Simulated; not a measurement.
# InSb: a two-dimensional strain map

Aim: for InSb, map the energy over biaxial and axial strain.

Program: an electronic-structure code. Level of theory: DFT r2SCAN, scalar-relativistic, plane waves, PAW. These are calculated values, not measurements.

## 1. The structure to begin with

Symmetry: F-43m, No. 216, cubic system. Conventional cell: a = 6.478 Å, b = 6.478 Å, c = 6.478 Å, α = 90.00°, β = 90.00°, γ = 90.00°. In (site symmetry -43m) has 4 Sb at 2.81 Å in its first shell of neighbours. Sb (site symmetry -43m) has 4 In at 2.81 Å in its first shell of neighbours.

As a file:

```
In Sb
1.0
     0.00000    3.23910    3.23910
     3.23910    0.00000    3.23910
     3.23910    3.23910    0.00000
In Sb
1 1
Cartesian
  0.0000 0.0000 0.0000
  4.8586 4.8586 4.8586
```

No relaxation comes first: the listed cell is the starting point.

## 2. Zero of energy

The reference gives a free energy of -12111.4286 eV, pressure 1.69 GPa, largest force 0.000 eV/Å and gap on the mesh 0.24 eV. It was computed beforehand with the settings of the runs below.

## 3. The scan: a two-dimensional strain map

The cell is strained by p along both x and y and by q along z, with fractional coordinates fixed.

## 4. p = -0.080, q = -0.080

File input.yaml:

```yaml
crystal:
  lattice:
    - [0.0, 2.979972, 2.979972]
    - [2.979972, 0.0, 2.979972]
    - [2.979972, 2.979972, 0.0]
  atoms:
    - { symbol: In, position: [0.0, 0.0, 0.0] }
    - { symbol: Sb, position: [0.75, 0.75, 0.75] }
basis:
  ecutwfc: 500
kpoints:
  mp_grid: { grid: [10, 10, 10] }
hamiltonian:
  xc: r2scan
scf:
  occupations: { method: gaussian, width: 0.03 }
output:
  forces: true
  stress: true
  eigenvalues: true
  write_density: true
  write_potential: true
  elf: true
  volumetric_format: npy
```

Command:

```
$ dft run input.yaml --threads 1 --pin off --max-ram 2560MiB --backend cpu --events-out ev --progress --plain --runs-dir out
```

Log:

```text
Warning: RAYON_NUM_THREADS=1 ignored (pool sized by the plan → 1); use --threads N
Engine: dft, aarch64-unknown-linux-gnu
Pseudopotentials: kind: paw
Pseudopotential: In, paw, valence charge 13, recommended cutoff 500 eV (meta_gga), In.paw
Pseudopotential: Sb, paw, valence charge 15, recommended cutoff 500 eV (meta_gga), Sb.paw
Functional definition: r2SCAN
  parameter k0 = 0.174
  parameter k1 = 0.065
  parameter a1 = 4.9479
  exchange = r2scan_x(k0 = k0, k1 = k1, a1 = a1)
  correlation = r2scan_c
Crystal: 2 atoms, lattice volume = 52.926 Å³
Basis set: ecut = 500 eV, 1363 PW (Γ), exchange–correlation on 128×128×128 points (64 copies of the dense FFT grid, shifted against one another)
Bands: 18, of which v1, the nominal top of the filled ones, is band 14 counted from 1 (13 counted from 0)
Symmetry: 24 space group operations
Space group: F-43m (ITA 216), of the structure as read, at distance tolerance 3.8e-5 Å
k-points: 47 of 1000 (time reversal used)
Non-local potential: In, projectors of the file, l = 0: 2, l = 1: 2, l = 2: 2, l = 3: 2
Non-local potential: Sb, projectors of the file, l = 0: 2, l = 1: 2, l = 2: 2, l = 3: 2
PAW form: soft (Blöchl's): semilocal exchange-correlation on the pseudo side does not see the compensation charge
PAW frozen core: In, regenerated for the run's functional (the file was generated under x = pbe(κ = 0.804, μ = 0.2195149727645171), c = pbe(β = 0.06672455060314922))
PAW frozen core: Sb, regenerated for the run's functional (the file was generated under x = pbe(κ = 0.804, μ = 0.2195149727645171), c = pbe(β = 0.06672455060314922))
PAW one-centre angular grid: In, 590 points (default); XC on 289 of its mesh's 2783 points in the sphere
PAW one-centre angular grid: Sb, 590 points (default); XC on 160 Gauss nodes
Initial density: superposition of atomic densities (neutral atoms: chi_scale 0, normalization atom), corrected by the library's trained network
Initial wavefunctions: pseudopotential atomic-orbital guess
Functional: x = r2scan, c = r2scan; τ floored in thin density (d = 2e-4 eV/Å³)
SCF iter   1: F=—  HF=-12110.395427 eV  |F-HF|=—  |Δ(HF+E_count)|=         —  Δρ=6.42e-3  dr2=1.18e-2  dr2_τ=1.76e-2  ethr=1.77e-3  ⟨swp⟩=6.4  Hψ=4880  notcnv=0
preconditioner: auto → none  [insulator: Δε(μ)=0.945 eV  Ē_g=16.043 eV  σ=0.030 eV  W_gap=1.00  n_scr=14 (ndim 8)  ℏωp=21.7 eV  f_vac=0.035  D(μ)=0.00/eV (n_scr^D=0)  ε∞_Penn≈2.8]
SCF iter   2: F=—  HF=-12110.419749 eV  |F-HF|=—  |Δ(HF+E_count)|=   2.43e-2  Δρ=1.70e-3  dr2=7.79e-4  dr2_τ=5.13e-5  ethr=4.21e-5  ⟨swp⟩=3.0  Hψ=2017  notcnv=0
SCF iter   3: F=—  HF=-12110.420143 eV  |F-HF|=—  |Δ(HF+E_count)|=   3.94e-4  Δρ=9.21e-4  dr2=1.76e-4  dr2_τ=7.64e-6  ethr=2.78e-6  ⟨swp⟩=2.4  Hψ=1521  notcnv=0
SCF iter   4: F=—  HF=-12110.420245 eV  |F-HF|=—  |Δ(HF+E_count)|=   1.02e-4  Δρ=6.68e-5  dr2=1.02e-6  dr2_τ=6.38e-8  ethr=6.29e-7  ⟨swp⟩=2.1  Hψ=1071  notcnv=0
SCF iter   5: F=—  HF=-12110.420245 eV  |F-HF|=—  |Δ(HF+E_count)|=   5.09e-7  Δρ=1.63e-5  dr2=2.14e-7  dr2_τ=3.07e-9  ethr=3.65e-9  ⟨swp⟩=2.0  Hψ=1504  notcnv=0
SCF iter   6: F=-12110.420245 eV  HF=-12110.420245 eV  |F-HF|=2.10e-9  |Δ(HF+E_count)|=   1.03e-7  Δρ=3.86e-6  dr2=4.82e-9  dr2_τ=1.48e-10  ethr=3.57e-10  ⟨swp⟩=10.9  Hψ=6686  notcnv=0
SCF 1 converged in 6 iterations: F = -12110.420245 eV  dr2 = 4.82e-9
SCF converged after 6 iterations
Free energy (F): -12110.420245 eV
Harris-Foulkes:  -12110.420245 eV  (|F-HF|=2.10e-9)
Internal energy: -12110.420245 eV  (E = F + TS)
E sigma→0 (E₀):  -12110.420245 eV
Fermi energy:    11.446837 eV
--- Per-component energies (eV) ---
  E_band       = -196.167210
  E_kinetic    = 458.784651
  E_local      = -2881.576865  (includes V_loc(G=0)·N_el)
  E_nonlocal   = 732.593545
  E_hartree    = 1258.893669
  E_xc         = -332.142293
  E_vxc        = -214.905847  (∫ρ·V_xc dr)
  E_paw        = -8788.387386  (= ΣΔE_a)
  E_vpaw       = -823.418312  (= ΣTr[D̂ρ^β])
  E_aug_tail   = 0.000007  (compensation charges beyond the density's cutoff)
  E_vtau       = 14.569681  (kinetic-family band-sum trace: ∫τ·v_τ [+ j·A + Jᵃ·Aᵃ] dr)
  E_ewald      = -2560.057156
  E_core_change = 1.471583  (= ΣΔE_core)
  E_smearing   = -0.000000  (= −TS)
  E_closure    = -0.000000  (closes the sum)
  Σ components = -12110.420245   (vs F -12110.420245, Δ=0.00e0)
--- Forces (eV/Å), atoms counted from 1 ---
  atom   1  In    -0.00000000     0.00000000    -0.00000000
  atom   2  Sb     0.00000000    -0.00000000     0.00000000
  max |Σ_I F_I| component: 1.85e-17 eV/Å
--- Stress (GPa, compression-positive) ---
       24.448411      -0.000000       0.000000
       -0.000000      24.448411       0.000000
       -0.000000       0.000000      24.448411
  P = ⅓ Tr σ = 24.4484 GPa (244.484 kbar)
--- Band table (eV; the first three rows and the last of 47) ---
  k-point 0: bands = ["-18.9698", "-18.9698", "-18.9698", "-18.9216", "-18.9216", "-5.0063", "-5.0063", "-5.0063", "-4.8055", "-4.8055", "-2.1702", "10.9551", "10.9551", "10.9551", "12.7798", "14.0397", "14.0397", "14.0397"]
  k-point 1: bands = ["-18.9698", "-18.9695", "-18.9695", "-18.9214", "-18.9214", "-5.0211", "-5.0006", "-5.0006", "-4.8064", "-4.8064", "-2.0329", "9.5944", "10.7228", "10.7228", "13.1464", "14.3323", "14.3323", "14.6910"]
  k-point 2: bands = ["-18.9700", "-18.9688", "-18.9688", "-18.9208", "-18.9208", "-5.0579", "-4.9864", "-4.9864", "-4.8079", "-4.8079", "-1.6340", "7.6044", "10.2538", "10.2538", "12.8870", "14.8550", "14.8550", "16.2544"]
  k-point 46: bands = ["-18.9716", "-18.9674", "-18.9634", "-18.9212", "-18.9160", "-5.1909", "-4.9139", "-4.9040", "-4.8340", "-4.8083", "1.1571", "3.7349", "6.7783", "6.8853", "14.4578", "14.7644", "16.9424", "17.1726"]
```

Wall time 16 s (1 thread of Arm Neoverse V1, shared host); peak memory 0.5 GiB.

The maps below are laid out on this run's own conventional cell (a, b, c = 5.960, 5.960, 5.960 Å).

Density in a lattice plane of the grid's cell (edges 5.96 and 5.96 Å, at 0.000 of the third edge), which holds In.

Values in e/Å³, 12 rows by 12 columns:
```
 5.12  2.14  0.38  0.14  0.07  0.04  0.03  0.04  0.07  0.14  0.38  2.15
 0.55  0.38  0.23  0.16  0.10  0.07  0.05  0.07  0.10  0.16  0.23  0.38
 0.13  0.14  0.16  0.17  0.16  0.14  0.13  0.14  0.16  0.17  0.16  0.14
 0.05  0.07  0.10  0.16  0.23  0.38  0.55  0.38  0.23  0.16  0.10  0.07
 0.03  0.04  0.07  0.14  0.38  2.14  5.12  2.15  0.38  0.14  0.07  0.04
 0.02  0.03  0.05  0.13  0.55  5.12 13.09  5.12  0.55  0.13  0.05  0.03
 0.03  0.04  0.07  0.14  0.38  2.15  5.12  2.14  0.38  0.14  0.07  0.04
 0.05  0.07  0.10  0.16  0.23  0.38  0.55  0.38  0.23  0.16  0.10  0.07
 0.13  0.14  0.16  0.17  0.16  0.14  0.13  0.14  0.16  0.17  0.16  0.14
 0.55  0.38  0.23  0.16  0.10  0.07  0.05  0.07  0.10  0.16  0.23  0.38
 5.12  2.15  0.38  0.14  0.07  0.04  0.03  0.04  0.07  0.14  0.38  2.14
13.09  5.12  0.55  0.13  0.05  0.03  0.02  0.03  0.05  0.13  0.55  5.12
```
Columns run along the first of these edges and rows up along the second, over one cell in 12 and 12 even steps from the bottom left corner. Atoms in the plane (fractional): In at (0.00, 0.00), In at (0.50, 0.50).

ELF in the same plane.

Ten even steps from '0' (0.00) to '9' (0.54):
```
002444542100000124544420
234446754210001245764443
444478976421112467987544
445799998643234689999754
456899999865456899999865
234689999754445799998643
112467987444444578976421
001245764443234446754210
000124544420002444542100
000013444410001444431000
000124544420002444542100
001245764443234446754210
112467987544444478976421
234689999754445799998643
456899999865456899999865
445799998643234689999754
444578976421112467987444
234446754210001245764443
002444542100000124544420
001444431000000013444410
```
Columns run along the first of these edges and rows up along the second, over one cell in 24 and 20 even steps from the bottom left corner. Atoms in the plane (fractional): In at (0.00, 0.00), In at (0.50, 0.50).

Both are smooth fields of the valence electrons: close to the nuclei they are not physical.

Outside the cores ELF peaks at 0.63 beside Sb, off the lines to its neighbours, 1.3 Å from Sb; 0.63 between the atoms, 1.3 Å from Sb.

## 5. Point p = -0.080, q = 0.000

Edit input.yaml of step 4 so:

```diff
@@ -2,4 +2,4 @@
   lattice:
-    - [0.0, 2.979972, 2.979972]
-    - [2.979972, 0.0, 2.979972]
+    - [0.0, 2.979972, 3.2391]
+    - [2.979972, 0.0, 3.2391]
     - [2.979972, 2.979972, 0.0]
@@ -20,5 +20 @@
   eigenvalues: true
-  write_density: true
-  write_potential: true
-  elf: true
-  volumetric_format: npy
```

Command:

```
$ dft run input.yaml --threads 1 --pin off --max-ram 2560MiB --backend cpu --events-out ev --progress --plain --runs-dir out
```

Log, cut to the lines that bear on the results:

```text
[...]
SCF converged after 6 iterations
Free energy (F): -12110.943720 eV
[...]
E sigma→0 (E₀):  -12110.943720 eV
Fermi energy:    10.143089 eV
[...]
--- Forces (eV/Å), atoms counted from 1 ---
  atom   1  In    -0.00000000    -0.00000000    -0.00000000
  atom   2  Sb     0.00000000    -0.00000000    -0.00000000
[...]
--- Stress (GPa, compression-positive) ---
       14.890650       0.000000      -0.000000
       -0.000000      14.890650       0.000000
        0.000000       0.000000      12.365812
  P = ⅓ Tr σ = 14.0490 GPa (140.490 kbar)
--- Band table (eV; the first three rows and the last of 102) ---
  k-point 0: bands = ["-20.0631", "-20.0631", "-20.0471", "-20.0308", "-20.0116", "-6.0422", "-6.0234", "-6.0234", "-5.8788", "-5.8739", "-2.7783", "9.1870", "9.7579", "9.7579", "10.8213", "12.7152", "12.7152", "12.9100"]
[...]
```

It took 28 s on 1 thread of Arm Neoverse V1, shared host; peak memory 0.59 GiB.

## 6. p = -0.080, q = 0.080

Edit input.yaml of step 5 so:

```diff
@@ -2,4 +2,4 @@
   lattice:
-    - [0.0, 2.979972, 3.2391]
-    - [2.979972, 0.0, 3.2391]
+    - [0.0, 2.979972, 3.498228]
+    - [2.979972, 0.0, 3.498228]
     - [2.979972, 2.979972, 0.0]
```

Command:

```
$ dft run input.yaml --threads 1 --pin off --max-ram 2560MiB --backend cpu --events-out ev --progress --plain --runs-dir out
```

Log, cut to the lines that bear on the results:

```text
[...]
SCF converged after 6 iterations
Free energy (F): -12111.153009 eV
[...]
E sigma→0 (E₀):  -12111.153009 eV
Fermi energy:    8.892943 eV
[...]
--- Forces (eV/Å), atoms counted from 1 ---
  atom   1  In    -0.00000000     0.00000000     0.00000000
  atom   2  Sb     0.00000000    -0.00000000     0.00000000
[...]
--- Stress (GPa, compression-positive) ---
        8.986512       0.000000       0.000000
        0.000000       8.986512       0.000000
        0.000000       0.000000       2.609285
  P = ⅓ Tr σ = 6.8608 GPa (68.608 kbar)
--- Band table (eV; the first three rows and the last of 102) ---
  k-point 0: bands = ["-20.9932", "-20.9932", "-20.9740", "-20.9681", "-20.9420", "-6.9590", "-6.9200", "-6.9200", "-6.8215", "-6.8204", "-3.2699", "7.6435", "8.7797", "8.7797", "9.0035", "11.6412", "11.6412", "12.0347"]
[...]
```

Run time: 30 s. Hardware: 1 thread of Arm Neoverse V1, shared host; peak memory 0.59 GiB.

## 7. Point p = 0.000, q = -0.080

Edit input.yaml of step 6 so:

```diff
@@ -2,5 +2,5 @@
   lattice:
-    - [0.0, 2.979972, 3.498228]
-    - [2.979972, 0.0, 3.498228]
-    - [2.979972, 2.979972, 0.0]
+    - [0.0, 3.2391, 2.979972]
+    - [3.2391, 0.0, 2.979972]
+    - [3.2391, 3.2391, 0.0]
   atoms:
```

Command:

```
$ dft run input.yaml --threads 1 --pin off --max-ram 2560MiB --backend cpu --events-out ev --progress --plain --runs-dir out
```

Log, cut to the lines that bear on the results:

```text
[...]
SCF converged after 6 iterations
Free energy (F): -12111.267847 eV
[...]
E sigma→0 (E₀):  -12111.267847 eV
Fermi energy:    8.823768 eV
[...]
--- Forces (eV/Å), atoms counted from 1 ---
  atom   1  In    -0.00000000    -0.00000000     0.00000000
  atom   2  Sb     0.00000000    -0.00000000    -0.00000000
[...]
--- Stress (GPa, compression-positive) ---
        6.122113       0.000000       0.000000
        0.000000       6.122113       0.000000
       -0.000000       0.000000       7.946842
  P = ⅓ Tr σ = 6.7304 GPa (67.304 kbar)
--- Band table (eV; the first three rows and the last of 102) ---
  k-point 0: bands = ["-21.1022", "-21.0898", "-21.0898", "-21.0723", "-21.0598", "-7.0118", "-7.0118", "-6.9951", "-6.8916", "-6.8820", "-3.3610", "8.1867", "8.1867", "8.5929", "9.0547", "11.4476", "11.6419", "11.6419"]
[...]
```

Run time: 30 s. Hardware: 1 thread of Arm Neoverse V1, shared host; peak memory 0.62 GiB.

## 8. At p = 0.000, q = 0.080

Edit input.yaml of step 7 so:

```diff
@@ -2,4 +2,4 @@
   lattice:
-    - [0.0, 3.2391, 2.979972]
-    - [3.2391, 0.0, 2.979972]
+    - [0.0, 3.2391, 3.498228]
+    - [3.2391, 0.0, 3.498228]
     - [3.2391, 3.2391, 0.0]
```

Command:

```
$ dft run input.yaml --threads 1 --pin off --max-ram 2560MiB --backend cpu --events-out ev --progress --plain --runs-dir out
```

Log, cut to the lines that bear on the results:

```text
Warning: RAYON_NUM_THREADS=1 ignored (pool sized by the plan → 1); use --threads N
[...]
[... 4 set-up lines as earlier in the session ...]
[...]
Crystal: 2 atoms, lattice volume = 73.405 Å³
[...]
  atom   2  Sb     0.00000000     0.00000000    -0.00000000
[...]
--- Stress (GPa, compression-positive) ---
       -0.785347      -0.000000      -0.000000
       -0.000000      -0.785347       0.000000
       -0.000000       0.000000      -3.423588
  P = ⅓ Tr σ = -1.6648 GPa (-16.648 kbar)
--- Band table (eV; the first three rows and the last of 102) ---
  k-point 0: bands = ["-22.9102", "-22.9102", "-22.9027", "-22.8962", "-22.8877", "-8.7535", "-8.7359", "-8.7359", "-8.6768", "-8.6635", "-4.3751", "5.9663", "5.9876", "6.3852", "6.3852", "9.4470", "9.4470", "9.6425"]
[...]
```

It took 35 s on 1 thread of Arm Neoverse V1, shared host; peak memory 0.64 GiB.

## 9. p = 0.080, q = -0.080

Edit input.yaml of step 8 so:

```diff
@@ -2,5 +2,5 @@
   lattice:
-    - [0.0, 3.2391, 3.498228]
-    - [3.2391, 0.0, 3.498228]
-    - [3.2391, 3.2391, 0.0]
+    - [0.0, 3.498228, 2.979972]
+    - [3.498228, 0.0, 2.979972]
+    - [3.498228, 3.498228, 0.0]
   atoms:
```

Command:

```
$ dft run input.yaml --threads 1 --pin off --max-ram 2560MiB --backend cpu --events-out ev --progress --plain --runs-dir out
```

Log, cut to the lines that bear on the results:

```text
[...]
SCF converged after 6 iterations
Free energy (F): -12111.333649 eV
[...]
E sigma→0 (E₀):  -12111.333649 eV
Fermi energy:    6.565442 eV
[...]
--- Forces (eV/Å), atoms counted from 1 ---
  atom   1  In    -0.00000000     0.00000000     0.00000000
  atom   2  Sb     0.00000000     0.00000000     0.00000000
[...]
--- Stress (GPa, compression-positive) ---
       -2.858057      -0.000000       0.000000
        0.000000      -2.858057       0.000000
        0.000000       0.000000       0.706740
  P = ⅓ Tr σ = -1.6698 GPa (-16.698 kbar)
--- Band table (eV; the first three rows and the last of 102) ---
  k-point 0: bands = ["-22.8353", "-22.8214", "-22.8214", "-22.8173", "-22.8044", "-8.6899", "-8.6899", "-8.6572", "-8.6295", "-8.5942", "-4.2966", "6.0129", "6.1054", "6.1054", "6.7180", "9.4353", "9.8172", "9.8172"]
[...]
```

Run time: 34 s. Hardware: 1 thread of Arm Neoverse V1, shared host; peak memory 0.66 GiB.

## 10. Point p = 0.080, q = 0.000

Edit input.yaml of step 9 so:

```diff
@@ -2,4 +2,4 @@
   lattice:
-    - [0.0, 3.498228, 2.979972]
-    - [3.498228, 0.0, 2.979972]
+    - [0.0, 3.498228, 3.2391]
+    - [3.498228, 0.0, 3.2391]
     - [3.498228, 3.498228, 0.0]
```

Command:

```
$ dft run input.yaml --threads 1 --pin off --max-ram 2560MiB --backend cpu --events-out ev --progress --plain --runs-dir out
```

Log, cut to the lines that bear on the results:

```text
[...]
SCF converged after 6 iterations
Free energy (F): -12111.295388 eV
[...]
E sigma→0 (E₀):  -12111.295388 eV
Fermi energy:    5.483886 eV
[...]
--- Forces (eV/Å), atoms counted from 1 ---
  atom   1  In    -0.00000000     0.00000000     0.00000000
  atom   2  Sb     0.00000000     0.00000000     0.00000000
[...]
--- Stress (GPa, compression-positive) ---
       -4.567654       0.000000       0.000000
       -0.000000      -4.567654       0.000000
        0.000000       0.000000      -2.561563
  P = ⅓ Tr σ = -3.8990 GPa (-38.990 kbar)
--- Band table (eV; the first three rows and the last of 102) ---
  k-point 0: bands = ["-23.7053", "-23.7004", "-23.7004", "-23.6928", "-23.6881", "-9.5146", "-9.5146", "-9.4980", "-9.4632", "-9.4451", "-4.8199", "4.6878", "5.2722", "5.2722", "5.5827", "8.5051", "8.6940", "8.6940"]
[...]
```

It took 34 s on 1 thread of Arm Neoverse V1, shared host; peak memory 0.67 GiB.

## 11. Point p = 0.080, q = 0.080

Edit input.yaml of step 10 so:

```diff
@@ -2,4 +2,4 @@
   lattice:
-    - [0.0, 3.498228, 3.2391]
-    - [3.498228, 0.0, 3.2391]
+    - [0.0, 3.498228, 3.498228]
+    - [3.498228, 0.0, 3.498228]
     - [3.498228, 3.498228, 0.0]
```

Command:

```
$ dft run input.yaml --threads 1 --pin off --max-ram 2560MiB --backend cpu --events-out ev --progress --plain --runs-dir out
```

Log, cut to the lines that bear on the results:

```text
Warning: RAYON_NUM_THREADS=1 ignored (pool sized by the plan → 1); use --threads N
[...]
[... 4 set-up lines as earlier in the session ...]
[...]
Crystal: 2 atoms, lattice volume = 85.620 Å³
[...]
  atom   2  Sb     0.00000000    -0.00000000     0.00000000
[...]
--- Stress (GPa, compression-positive) ---
       -5.289118      -0.000000      -0.000000
        0.000000      -5.289118       0.000000
        0.000000       0.000000      -5.289118
  P = ⅓ Tr σ = -5.2891 GPa (-52.891 kbar)
--- Band table (eV; the first three rows and the last of 47) ---
  k-point 0: bands = ["-24.4509", "-24.4509", "-24.4509", "-24.4425", "-24.4425", "-10.2326", "-10.2326", "-10.2326", "-10.1900", "-10.1900", "-5.2531", "3.5115", "4.5814", "4.5814", "4.5814", "7.7858", "7.7858", "7.7858"]
[...]
```

Run time: 17 s. Hardware: 1 thread of Arm Neoverse V1, shared host; peak memory 0.59 GiB.

## 12. Point p = -0.080, q = -0.040

Edit input.yaml of step 11 so:

```diff
@@ -2,5 +2,5 @@
   lattice:
-    - [0.0, 3.498228, 3.498228]
-    - [3.498228, 0.0, 3.498228]
-    - [3.498228, 3.498228, 0.0]
+    - [0.0, 2.979972, 3.109536]
+    - [2.979972, 0.0, 3.109536]
+    - [2.979972, 2.979972, 0.0]
   atoms:
@@ -20 +20,5 @@
   eigenvalues: true
+  write_density: true
+  write_potential: true
+  elf: true
+  volumetric_format: npy
```

Command:

```
$ dft run input.yaml --threads 1 --pin off --max-ram 2560MiB --backend cpu --events-out ev --progress --plain --runs-dir out
```

Log, cut to the lines that bear on the results:

```text
[...]
SCF converged after 6 iterations
Free energy (F): -12110.725393 eV
[...]
E sigma→0 (E₀):  -12110.725393 eV
Fermi energy:    10.762389 eV
[...]
--- Forces (eV/Å), atoms counted from 1 ---
  atom   1  In    -0.00000000     0.00000000     0.00000000
  atom   2  Sb     0.00000000    -0.00000000    -0.00000000
[...]
--- Stress (GPa, compression-positive) ---
       19.114842       0.000000      -0.000000
        0.000000      19.114842       0.000000
        0.000000       0.000000      18.131716
  P = ⅓ Tr σ = 18.7871 GPa (187.871 kbar)
--- Band table (eV; the first three rows and the last of 102) ---
  k-point 0: bands = ["-19.5395", "-19.5395", "-19.5304", "-19.4996", "-19.4891", "-5.5411", "-5.5319", "-5.5319", "-5.3603", "-5.3565", "-2.4912", "10.0442", "10.3260", "10.3260", "11.7796", "13.3413", "13.3413", "13.4369"]
[...]
```

It took 34 s on 1 thread of Arm Neoverse V1, shared host; peak memory 0.54 GiB.

The maps below are laid out on this run's own conventional cell (a, b, c = 4.214, 4.214, 6.219 Å).

Density in a lattice plane of the grid's cell (edges 4.21 and 6.22 Å, at 0.000 of the third edge), which holds In and Sb.

Values in e/Å³, 12 rows by 8 columns:
```
 4.75  1.82  0.47  0.45  0.52  0.45  0.47  1.82
 0.46  0.38  0.52  1.68  5.50  1.68  0.52  0.38
 0.12  0.18  0.52  5.21 20.81  5.20  0.52  0.18
 0.05  0.09  0.32  1.63  5.50  1.64  0.32  0.09
 0.02  0.05  0.14  0.35  0.52  0.35  0.14  0.05
 0.02  0.02  0.06  0.11  0.14  0.11  0.06  0.02
 0.02  0.02  0.03  0.04  0.05  0.04  0.03  0.02
 0.05  0.04  0.03  0.02  0.02  0.02  0.03  0.04
 0.12  0.09  0.05  0.02  0.01  0.02  0.05  0.09
 0.46  0.28  0.10  0.03  0.02  0.03  0.10  0.28
 4.75  1.80  0.26  0.07  0.05  0.07  0.26  1.80
13.09  4.58  0.47  0.18  0.14  0.18  0.47  4.58
```
Columns run along the first of these edges and rows up along the second, over one cell in 8 and 12 even steps from the bottom left corner. Atoms in the plane (fractional): In at (0.00, 0.00), Sb at (0.50, 0.75).

ELF in the same plane.

Ten even steps from '0' (0.00) to '9' (0.61):
```
0023489888984320
2234797656797432
3347975323479743
3479852000258974
3589741000147985
2368752000257863
0147764323467741
0025776656677520
0013578888875310
0001246777642100
0000012343210000
0000000111000000
0000000000000000
2111000000000111
3332100000001233
3333210000012333
3333321000123333
2244332111233443
0024444444443420
0013457878754310
```
Columns run along the first of these edges and rows up along the second, over one cell in 16 and 20 even steps from the bottom left corner. Atoms in the plane (fractional): In at (0.00, 0.00), Sb at (0.50, 0.75).

Both are smooth fields of the valence electrons: close to the nuclei they are not physical.

The highest ELF values outside the cores: 0.64 beside Sb, off the lines to its neighbours, 1.3 Å from Sb.

(Continued in part 2 of 3.)
